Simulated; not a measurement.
# GaAs: Zr on a Ga site

What does Zr on a Ga site do to the electrons of GaAs? The defect is relaxed in a supercell and its densities are compared with the perfect crystal's.

Method: DFT PBE, scalar-relativistic, plane waves, PAW.

### 1 Starting point

It takes space group F-43m (No. 216, cubic). The conventional cell has a = 5.654 Å, b = 5.654 Å, c = 5.654 Å, α = 90.00°, β = 90.00°, γ = 90.00°. Around Ga (site symmetry -43m) lie 4 As at 2.45 Å. As (site symmetry -43m) has 4 Ga at 2.45 Å as nearest neighbours.

Coordinates:

```cif
data_structure
_symmetry_space_group_name_H-M 'P 1'
_symmetry_Int_Tables_number 1
_cell_length_a 11.9933
_cell_length_b 11.9933
_cell_length_c 11.9933
_cell_angle_alpha 60.000
_cell_angle_beta 60.000
_cell_angle_gamma 60.000
_cell_volume 1219.84
loop_
_atom_site_label
_atom_site_type_symbol
_atom_site_fract_x
_atom_site_fract_y
_atom_site_fract_z
_atom_site_occupancy
Ga1 Ga 0.00000 0.00000 0.00000 1
Ga2 Ga 0.00000 0.00000 0.33333 1
Ga3 Ga 0.00000 0.00000 0.66667 1
Ga4 Ga 0.00000 0.33333 0.00000 1
Ga5 Ga 0.00000 0.33333 0.33333 1
Ga6 Ga 0.00000 0.33333 0.66667 1
Ga7 Ga 0.00000 0.66667 0.00000 1
Ga8 Ga 0.00000 0.66667 0.33333 1
Ga9 Ga 0.00000 0.66667 0.66667 1
Ga10 Ga 0.33333 0.00000 0.00000 1
Ga11 Ga 0.33333 0.00000 0.33333 1
Ga12 Ga 0.33333 0.00000 0.66667 1
Ga13 Ga 0.33333 0.33333 0.00000 1
Ga14 Ga 0.33333 0.33333 0.33333 1
Ga15 Ga 0.33333 0.33333 0.66667 1
Ga16 Ga 0.33333 0.66667 0.00000 1
Ga17 Ga 0.33333 0.66667 0.33333 1
Ga18 Ga 0.33333 0.66667 0.66667 1
Ga19 Ga 0.66667 0.00000 0.00000 1
Ga20 Ga 0.66667 0.00000 0.33333 1
Ga21 Ga 0.66667 0.00000 0.66667 1
Ga22 Ga 0.66667 0.33333 0.00000 1
Ga23 Ga 0.66667 0.33333 0.33333 1
Ga24 Ga 0.66667 0.33333 0.66667 1
Ga25 Ga 0.66667 0.66667 0.00000 1
Ga26 Ga 0.66667 0.66667 0.33333 1
Ga27 Ga 0.66667 0.66667 0.66667 1
As1 As 0.08333 0.08333 0.08333 1
As2 As 0.08333 0.08333 0.41667 1
As3 As 0.08333 0.08333 0.75000 1
As4 As 0.08333 0.41667 0.08333 1
As5 As 0.08333 0.41667 0.41667 1
As6 As 0.08333 0.41667 0.75000 1
As7 As 0.08333 0.75000 0.08333 1
As8 As 0.08333 0.75000 0.41667 1
As9 As 0.08333 0.75000 0.75000 1
As10 As 0.41667 0.08333 0.08333 1
As11 As 0.41667 0.08333 0.41667 1
As12 As 0.41667 0.08333 0.75000 1
As13 As 0.41667 0.41667 0.08333 1
As14 As 0.41667 0.41667 0.41667 1
As15 As 0.41667 0.41667 0.75000 1
As16 As 0.41667 0.75000 0.08333 1
As17 As 0.41667 0.75000 0.41667 1
As18 As 0.41667 0.75000 0.75000 1
As19 As 0.75000 0.08333 0.08333 1
As20 As 0.75000 0.08333 0.41667 1
As21 As 0.75000 0.08333 0.75000 1
As22 As 0.75000 0.41667 0.08333 1
As23 As 0.75000 0.41667 0.41667 1
As24 As 0.75000 0.41667 0.75000 1
As25 As 0.75000 0.75000 0.08333 1
As26 As 0.75000 0.75000 0.41667 1
As27 As 0.75000 0.75000 0.75000 1
```

The runs take a perfect supercell of 54 atoms; the defect goes to fractional position (0.000, 0.000, 0.000).

### 2 The perfect supercell

File input.yaml:

```yaml
crystal:
  lattice:
    - [0.0, 8.48055, 8.48055]
    - [8.48055, 0.0, 8.48055]
    - [8.48055, 8.48055, 0.0]
  atoms:
    - { symbol: Ga, position: [0.0, 0.0, 0.0] }
    - { symbol: Ga, position: [0.0, 0.0, 0.333333] }
    - { symbol: Ga, position: [0.0, 0.0, 0.666667] }
    - { symbol: Ga, position: [0.0, 0.333333, 0.0] }
    - { symbol: Ga, position: [0.0, 0.333333, 0.333333] }
    - { symbol: Ga, position: [0.0, 0.333333, 0.666667] }
    - { symbol: Ga, position: [0.0, 0.666667, 0.0] }
    - { symbol: Ga, position: [0.0, 0.666667, 0.333333] }
    - { symbol: Ga, position: [0.0, 0.666667, 0.666667] }
    - { symbol: Ga, position: [0.333333, 0.0, 0.0] }
    - { symbol: Ga, position: [0.333333, 0.0, 0.333333] }
    - { symbol: Ga, position: [0.333333, 0.0, 0.666667] }
    - { symbol: Ga, position: [0.333333, 0.333333, 0.0] }
    - { symbol: Ga, position: [0.333333, 0.333333, 0.333333] }
    - { symbol: Ga, position: [0.333333, 0.333333, 0.666667] }
    - { symbol: Ga, position: [0.333333, 0.666667, 0.0] }
    - { symbol: Ga, position: [0.333333, 0.666667, 0.333333] }
    - { symbol: Ga, position: [0.333333, 0.666667, 0.666667] }
    - { symbol: Ga, position: [0.666667, 0.0, 0.0] }
    - { symbol: Ga, position: [0.666667, 0.0, 0.333333] }
    - { symbol: Ga, position: [0.666667, 0.0, 0.666667] }
    - { symbol: Ga, position: [0.666667, 0.333333, 0.0] }
    - { symbol: Ga, position: [0.666667, 0.333333, 0.333333] }
    - { symbol: Ga, position: [0.666667, 0.333333, 0.666667] }
    - { symbol: Ga, position: [0.666667, 0.666667, 0.0] }
    - { symbol: Ga, position: [0.666667, 0.666667, 0.333333] }
    - { symbol: Ga, position: [0.666667, 0.666667, 0.666667] }
    - { symbol: As, position: [0.083333, 0.083333, 0.083333] }
    - { symbol: As, position: [0.083333, 0.083333, 0.416667] }
    - { symbol: As, position: [0.083333, 0.083333, 0.75] }
    - { symbol: As, position: [0.083333, 0.416667, 0.083333] }
    - { symbol: As, position: [0.083333, 0.416667, 0.416667] }
    - { symbol: As, position: [0.083333, 0.416667, 0.75] }
    - { symbol: As, position: [0.083333, 0.75, 0.083333] }
    - { symbol: As, position: [0.083333, 0.75, 0.416667] }
    - { symbol: As, position: [0.083333, 0.75, 0.75] }
    - { symbol: As, position: [0.416667, 0.083333, 0.083333] }
    - { symbol: As, position: [0.416667, 0.083333, 0.416667] }
    - { symbol: As, position: [0.416667, 0.083333, 0.75] }
    - { symbol: As, position: [0.416667, 0.416667, 0.083333] }
    - { symbol: As, position: [0.416667, 0.416667, 0.416667] }
    - { symbol: As, position: [0.416667, 0.416667, 0.75] }
    - { symbol: As, position: [0.416667, 0.75, 0.083333] }
    - { symbol: As, position: [0.416667, 0.75, 0.416667] }
    - { symbol: As, position: [0.416667, 0.75, 0.75] }
    - { symbol: As, position: [0.75, 0.083333, 0.083333] }
    - { symbol: As, position: [0.75, 0.083333, 0.416667] }
    - { symbol: As, position: [0.75, 0.083333, 0.75] }
    - { symbol: As, position: [0.75, 0.416667, 0.083333] }
    - { symbol: As, position: [0.75, 0.416667, 0.416667] }
    - { symbol: As, position: [0.75, 0.416667, 0.75] }
    - { symbol: As, position: [0.75, 0.75, 0.083333] }
    - { symbol: As, position: [0.75, 0.75, 0.416667] }
    - { symbol: As, position: [0.75, 0.75, 0.75] }
basis:
  ecutwfc: 420
  fft_grid_basis: typed
kpoints:
  mp_grid: { grid: [1, 1, 1] }
hamiltonian:
  xc: pbe
  pseudopotentials: { kind: paw }
scf:
  occupations: { method: gaussian, width: 0.05 }
output:
  forces: true
  stress: false
  eigenvalues: true
  bader: false
  write_density: true
  volumetric_format: npy
```

Started as:

```
dft run input.yaml --threads 8 --pin off --max-ram 16384MiB --backend cpu --events-out ev --progress --plain --runs-dir out
```

What it wrote, shortened:

```text
Warning: the atoms were moved onto the symmetric positions of the space group found under crystal.symmetry.tolerance 1.0e-5 (fractional; no operation is sought that the atoms, as they stand in a round, miss by more than twice it, and no atom is moved by as much as it), and the run uses [...]
Warning: RAYON_NUM_THREADS=8 ignored (pool sized by the plan → 8); use --threads N
[...]
Pseudopotentials: kind: paw
Pseudopotential: Ga, paw, valence charge 13, recommended cutoff 420 eV (normal), Ga.paw
Pseudopotential: As, paw, valence charge 15, recommended cutoff 420 eV (normal), As.paw
Functional definition: PBE
[...]
Crystal: 54 atoms, lattice volume = 1219.838 Å³
Basis set: ecut = 420 eV, 23829 PW (Γ), exchange–correlation on 162×162×162 points (8 copies of the dense FFT grid, shifted against one another)
[...]
k-points: 1
[...]
SCF iter   1: F=—  HF=-233260.003263 eV  |F-HF|=—  |Δ(HF+E_count)|=         —  Δρ=5.14e-3  dr2=3.65e-1  ethr=1.77e-3  ⟨swp⟩=5.0  Hψ=1490  notcnv=0  defer=27
[...]
SCF iter   9: F=-233259.910695 eV  HF=-233259.910695 eV  |F-HF|=5.24e-8  |Δ(HF+E_count)|=   3.62e-7  Δρ=2.11e-6  dr2=2.84e-8  ethr=1.32e-11  ⟨swp⟩=10.0  Hψ=1859  notcnv=0
[...]
SCF converged after 9 iterations
Free energy (F): -233259.910695 eV
[...]
E sigma→0 (E₀):  -233259.910695 eV
Fermi energy:    8.551590 eV
[...]
--- Forces (eV/Å), atoms counted from 1 ---
  atom   1  Ga    -0.00000000     0.00000000     0.00000000
  atom   2  Ga    -0.00000000     0.00000000    -0.00000000
  atom   3  Ga    -0.00000000     0.00000000     0.00000000
  atom   4  Ga    -0.00000000     0.00000000     0.00000000
  atom   5  Ga    -0.00000000     0.00000000     0.00000000
  atom   6  Ga    -0.00000000     0.00000000     0.00000000
  atom   7  Ga    -0.00000000     0.00000000    -0.00000000
  atom   8  Ga    -0.00000000     0.00000000    -0.00000000
[...]
--- Band table (eV) ---
[...]
```

Wall time 16 s (8 threads of Arm Neoverse N1, shared host); peak memory 1.9 GiB.

### 3 Relaxing the defect cell

Atoms within 3.2 Å of the site are nudged at random by about 0.03 Å and given small starting moments, so that symmetry and spin can break.

input.yaml, as its differences from that of step 2:

```diff
@@ -6,3 +6,3 @@
   atoms:
-    - { symbol: Ga, position: [0.0, 0.0, 0.0] }
+    - { symbol: Zr, position: [0.0004805164, 0.003179819, -0.0063905657], spin: 0.5 }
     - { symbol: Ga, position: [0.0, 0.0, 0.333333] }
@@ -33,5 +33,5 @@
     - { symbol: Ga, position: [0.666667, 0.666667, 0.666667] }
-    - { symbol: As, position: [0.083333, 0.083333, 0.083333] }
+    - { symbol: As, position: [0.0806296059, 0.0841674616, 0.0828477044], spin: 0.5 }
     - { symbol: As, position: [0.083333, 0.083333, 0.416667] }
-    - { symbol: As, position: [0.083333, 0.083333, 0.75] }
+    - { symbol: As, position: [0.0849002759, 0.0835582637, 0.7459377686], spin: 0.5 }
     - { symbol: As, position: [0.083333, 0.416667, 0.083333] }
@@ -39,3 +39,3 @@
     - { symbol: As, position: [0.083333, 0.416667, 0.75] }
-    - { symbol: As, position: [0.083333, 0.75, 0.083333] }
+    - { symbol: As, position: [0.0845204892, 0.7518623425, 0.0786835385], spin: 0.5 }
     - { symbol: As, position: [0.083333, 0.75, 0.416667] }
@@ -51,3 +51,3 @@
     - { symbol: As, position: [0.416667, 0.75, 0.75] }
-    - { symbol: As, position: [0.75, 0.083333, 0.083333] }
+    - { symbol: As, position: [0.7491807006, 0.0817579491, 0.078584632], spin: 0.5 }
     - { symbol: As, position: [0.75, 0.083333, 0.416667] }
@@ -60,2 +60,4 @@
     - { symbol: As, position: [0.75, 0.75, 0.75] }
+magnetization:
+  spin_polarized: true
 basis:
@@ -73,5 +75,10 @@
   stress: false
-  eigenvalues: true
+  eigenvalues: false
   bader: false
-  write_density: true
+  write_density: false
   volumetric_format: npy
+  populations: true
+relax:
+  adjacent_minimum: "off"
+  max_steps: 25
+  f_tol: 0.05
```

Started as:

```
dft run input.yaml --threads 8 --pin off --max-ram 16384MiB --backend cpu --events-out ev --progress --plain --runs-dir out
```

What it wrote:

```text
settings of this run that can trade accuracy for cost: output.eigenvalues: false. Do not mix this run's numbers with those of runs without the same settings; the input reference describes each key
Warning: RAYON_NUM_THREADS=8 ignored (pool sized by the plan → 8); use --threads N
Engine: dft, aarch64-unknown-linux-gnu
Pseudopotentials: kind: paw
Pseudopotential: Zr, paw, valence charge 12, recommended cutoff 420 eV (normal), Zr.paw
Pseudopotential: Ga, paw, valence charge 13, recommended cutoff 420 eV (normal), Ga.paw
Pseudopotential: As, paw, valence charge 15, recommended cutoff 420 eV (normal), As.paw
Functional definition: PBE
  parameter kappa = 0.804
  parameter beta = 0.06672455060314922
  exchange = pbe_x(kappa = kappa, mu = beta*pi^2/3)
  correlation = pbe_c(beta = beta)
Crystal: 54 atoms, lattice volume = 1219.838 Å³
Basis set: ecut = 420 eV, 23829 PW (Γ), exchange–correlation on 162×162×162 points (8 copies of the dense FFT grid, shifted against one another)
Bands: 455, of which v1, the nominal top of the filled ones, is band 378 counted from 1 (377 counted from 0)
Symmetry: 1 space group operations
Space group: P1 (ITA 1), of the structure as read, at distance tolerance 1.1e-4 Å
Magnetic group: BNS 1.1 (UNI 1), of the structure as read, at distance tolerance 1.1e-4 Å
k-points: 1
Non-local potential: Zr, projectors of the file, l = 0: 3, l = 1: 2, l = 2: 2, l = 3: 2
Non-local potential: Ga, projectors of the file, l = 0: 2, l = 1: 2, l = 2: 3, l = 3: 1
Non-local potential: As, projectors of the file, l = 0: 2, l = 1: 2, l = 2: 3, l = 3: 1
PAW form: soft (Blöchl's): semilocal exchange-correlation on the pseudo side does not see the compensation charge
PAW one-centre angular grid: Zr, 590 points (default); XC on 64 Gauss nodes
PAW one-centre angular grid: Ga, 590 points (default); XC on 64 Gauss nodes
PAW one-centre angular grid: As, 590 points (default); XC on 64 Gauss nodes
Initial density: superposition of atomic densities (chi_scale 0.1, normalization cell, long waves kept (reshape's long-wave potential 0.17 eV rms))
Starting moments: Σ|m| = 2.5 μB on 5 of 54 sites
Initial wavefunctions: pseudopotential atomic-orbital guess
Functional: x = pbe(κ = 0.804, μ = 0.2195149727645171), c = pbe(β = 0.06672455060314922)
SCF iter   1: F=—  HF=-233659.292409 eV  |F-HF|=—  |Δ(HF+E_count)|=         —  Δρ=2.24e-2 (↑2.16e-2 ↓2.24e-2)  dr2=4.59e1  dr2_m=7.45e-2  M=1.000 μB ∫|m|=1.103 μB  β_m=0.30  ethr=3.10e-3  ⟨swp⟩=5.0  Hψ=3302  notcnv=0  defer=73
Mixer restart at iter 1: flushing history
preconditioner: auto → Kerker (q_TF=auto, 2.519 Å⁻¹)  [metal: Δε(μ)=0.002 eV  Ē_g=13.803 eV  σ=0.050 eV  W_gap=0.02  n_scr=330 (ndim 8)  ℏωp=23.2 eV  f_vac=0.000  D(μ)=22.56/eV (n_scr^D=136)]
spin=Collinear: Kerker preconditioning applied to the charge; magnetization (m = ρ↑ − ρ↓) channel mixes plain (no charge-response kernel on spin).
SCF iter   2: F=—  HF=-233660.914455 eV  |F-HF|=—  |Δ(HF+E_count)|=    1.62e0  Δρ=1.77e-2 (↑1.70e-2 ↓1.77e-2)  dr2=3.05e1  dr2_m=4.23e-2  M=1.000 μB ∫|m|=1.091 μB  β_m=0.65  ethr=3.10e-3  ⟨swp⟩=2.0  Hψ=1060  notcnv=0  defer=136
SCF iter   3: F=—  HF=-233661.382114 eV  |F-HF|=—  |Δ(HF+E_count)|=   4.68e-1  Δρ=5.43e-3 (↑5.34e-3 ↓5.43e-3)  dr2=4.26e0  dr2_m=8.31e-4  M=1.000 μB ∫|m|=1.114 μB  β_m=0.59  ethr=3.10e-3  ⟨swp⟩=2.0  Hψ=1540  notcnv=0  defer=144
SCF iter   4: F=—  HF=-233660.693387 eV  |F-HF|=—  |Δ(HF+E_count)|=   6.89e-1  Δρ=3.33e-3 (↑3.33e-3 ↓3.10e-3)  dr2=1.97e0  dr2_m=1.01e-3  M=0.987 μB ∫|m|=1.146 μB  β_m=0.80  ethr=5.64e-4  ⟨swp⟩=3.0  Hψ=1546  notcnv=0  defer=139
SCF iter   5: F=—  HF=-233661.118360 eV  |F-HF|=—  |Δ(HF+E_count)|=   4.25e-1  Δρ=1.66e-3 (↑1.66e-3 ↓1.31e-3)  dr2=2.83e-1  dr2_m=3.59e-3  M=0.650 μB ∫|m|=0.833 μB  β_m=0.88  ethr=2.61e-4  ⟨swp⟩=2.5  Hψ=1683  notcnv=0  defer=139
SCF iter   6: F=—  HF=-233661.182379 eV  |F-HF|=—  |Δ(HF+E_count)|=         —  Δρ=1.17e-3 (↑1.17e-3 ↓9.29e-4)  dr2=6.20e-2  dr2_m=4.82e-3  M=0.325 μB ∫|m|=0.443 μB  β_m=0.88  ethr=3.74e-5  ⟨swp⟩=2.0  Hψ=1681  notcnv=0  defer=139
[... 126 lines left out ...]
    - { symbol: As, position: [0.08715396851346668, 0.08735767918474394, 0.08693114653998728] }
    - { symbol: As, position: [0.08291668961530718, 0.08308024798262481, 0.41671685854886814] }
    - { symbol: As, position: [0.0873400044371504, 0.08739706255198998, 0.7377019674828393] }
    - { symbol: As, position: [0.08290700743594365, 0.4171991609760142, 0.08259861413243624] }
    - { symbol: As, position: [0.08302166490542526, 0.41718077047561175, 0.4166086057273173] }
    - { symbol: As, position: [0.0840495095181984, 0.41696349119337645, 0.7491993923363645] }
    - { symbol: As, position: [0.08726956560397231, 0.7383816942053258, 0.08684056114352984] }
    - { symbol: As, position: [0.08404223424946267, 0.749650253242366, 0.4165336636283941] }
    - { symbol: As, position: [0.08403981027305113, 0.7496445279643476, 0.7491996437068731] }
    - { symbol: As, position: [0.41689985755289805, 0.08304659678781195, 0.08259592970288052] }
    - { symbol: As, position: [0.41710851279170336, 0.08302956938891551, 0.4165936034132716] }
    - { symbol: As, position: [0.41683698300523014, 0.08410768736824964, 0.7491792361290823] }
    - { symbol: As, position: [0.4170917664856473, 0.4171064808181445, 0.08252945330946543] }
    - { symbol: As, position: [0.4166983869221328, 0.4167570022126159, 0.41632902263156346] }
    - { symbol: As, position: [0.4166804382538317, 0.4167622277099746, 0.7495800517911003] }
    - { symbol: As, position: [0.41683585804514567, 0.74959561587319, 0.08369483172084158] }
    - { symbol: As, position: [0.4166799876301803, 0.7500120371874199, 0.4163344666877975] }
    - { symbol: As, position: [0.41692944531410914, 0.7496060354134361, 0.7491402023691142] }
    - { symbol: As, position: [0.7381827145553976, 0.0873027017165276, 0.08684989968004447] }
    - { symbol: As, position: [0.7495359298054554, 0.08410409456634454, 0.41651490238476374] }
    - { symbol: As, position: [0.7494849387106739, 0.08410644044606724, 0.7492048196289057] }
    - { symbol: As, position: [0.7495273600283641, 0.4169201145462372, 0.08369623926796943] }
    - { symbol: As, position: [0.7499319059780529, 0.4167661123470441, 0.4163332783821807] }
    - { symbol: As, position: [0.7496133422892587, 0.4169106736486857, 0.7491356094506026] }
    - { symbol: As, position: [0.7494754810944445, 0.74962608666837, 0.08368598372936753] }
    - { symbol: As, position: [0.7496020150594667, 0.7496014023522284, 0.41646469657086005] }
    - { symbol: As, position: [0.7499980111153417, 0.7500616737013162, 0.7496441260603228] }
--- Löwdin populations: 54 sites ---
  site symbol       q [e]    m [muB]
     0     Zr     11.2675    -0.0000
     1     Ga     12.9170    -0.0000
     2     Ga     12.9172    -0.0000
     3     Ga     12.9170    -0.0000
     4     Ga     12.9010    -0.0000
     5     Ga     12.9171    -0.0000
     6     Ga     12.9170    -0.0000
     7     Ga     12.9170    -0.0000
     8     Ga     12.8995    -0.0000
     9     Ga     12.9171    -0.0000
    10     Ga     12.9010    -0.0000
    11     Ga     12.9171    -0.0000
    12     Ga     12.9010    -0.0000
    13     Ga     12.9010    -0.0000
    14     Ga     12.8982    -0.0000
    15     Ga     12.9170    -0.0000
    16     Ga     12.8982    -0.0000
    17     Ga     12.8982    -0.0000
    18     Ga     12.9170    -0.0000
    19     Ga     12.9171    -0.0000
    20     Ga     12.8995    -0.0000
    21     Ga     12.9171    -0.0000
    22     Ga     12.8982    -0.0000
    23     Ga     12.8982    -0.0000
    24     Ga     12.8995    -0.0000
    25     Ga     12.8982    -0.0000
    26     Ga     12.8995    -0.0000
    27     As     15.1603    -0.0000
    28     As     15.0469    -0.0000
    29     As     15.1603    -0.0000
    30     As     15.0469    -0.0000
    31     As     15.0469    -0.0000
    32     As     15.0654    -0.0000
    33     As     15.1603    -0.0000
    34     As     15.0654    -0.0000
    35     As     15.0654    -0.0000
    36     As     15.0469    -0.0000
    37     As     15.0468    -0.0000
    38     As     15.0654    -0.0000
    39     As     15.0469    -0.0000
    40     As     15.0707    -0.0000
    41     As     15.0707    -0.0000
    42     As     15.0654    -0.0000
    43     As     15.0707    -0.0000
    44     As     15.0654    -0.0000
    45     As     15.1603    -0.0000
    46     As     15.0654    -0.0000
    47     As     15.0654    -0.0000
    48     As     15.0654    -0.0000
    49     As     15.0707    -0.0000
    50     As     15.0654    -0.0000
    51     As     15.0654    -0.0000
    52     As     15.0654    -0.0000
    53     As     15.0733    -0.0000
  spilling = 0.001422 (of n_electrons = 755.000000)
settings of this run that can trade accuracy for cost: output.eigenvalues: false. Do not mix this run's numbers with those of runs without the same settings; the input reference describes each key
```

It took 2.7 min on 8 threads of Arm Neoverse N1, shared host; peak memory 3.2 GiB.

```
step  energy from step 1 (eV)  largest force component (eV/Å)
   1                    0.000                           1.223
   2                   -0.387                           0.331
   3                   -0.446                           0.059
   4                   -0.448                           0.003
```

(Continued in part 2 of 3.)
